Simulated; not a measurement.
TlF:

```
Tl F
1.0
    -1.90200    1.90200    3.06000
     1.90200   -1.90200    3.06000
     1.90200    1.90200   -3.06000
Tl F
1 1
Direct
  0.00000 0.00000 0.00000
  0.50000 0.50000 0.00000
```

| Property | Result |
| --- | --- |
| Program | unnamed code |
| Task | single point |
| Functional | PBE |
| Potentials or basis | built-in PAW |
| Cutoff | 420 eV (not typed: the program's choice for these potentials) |
| k mesh | 10 × 10 × 10 |
| Occupations | fermi-dirac, width 0.05 eV |
| Spin | no spin polarisation |

On this cell: pressure 2.5 GPa; largest force under 0.003 eV/Å; band gap on the k mesh 2.04 eV, direct.

The same run follows on a disturbed copy (atoms moved at random, drawn with an rms of 0.05 Å):

```
Tl F
1.0
    -1.90200    1.90200    3.06000
     1.90200   -1.90200    3.06000
     1.90200    1.90200   -3.06000
Tl F
1 1
Direct
  0.01755 0.00752 0.00768
  0.48364 0.49214 0.97765
```

Problem. What does the disturbed cell give?

Solution. 

Forces on the atoms (eV/Å):
```
Tl  -0.018 -0.072  0.023
F    0.018  0.072 -0.023
```

Stress tensor (GPa, compression positive):
```
 4.09  0.06  0.00
 0.06  4.08  0.00
 0.00  0.00 -0.36
```

Caveats: spin-orbit coupling is left out, which as a rule narrows the gap of such compounds by several tenths of an eV.

A k mesh can miss the band edges.

Cost: of two timed runs behind this (PBE single point; inputs of 2 atoms), the shorter took 1.8 s of wall time and the longer 19 s, on 2 threads of Arm Neoverse V1. Launch command: `dft run input.yaml --threads 2 --pin off --max-ram 5120MiB --backend cpu --events-out ev --progress --plain --runs-dir out`. The hosts were shared, so the times are rough. The program was a development build.
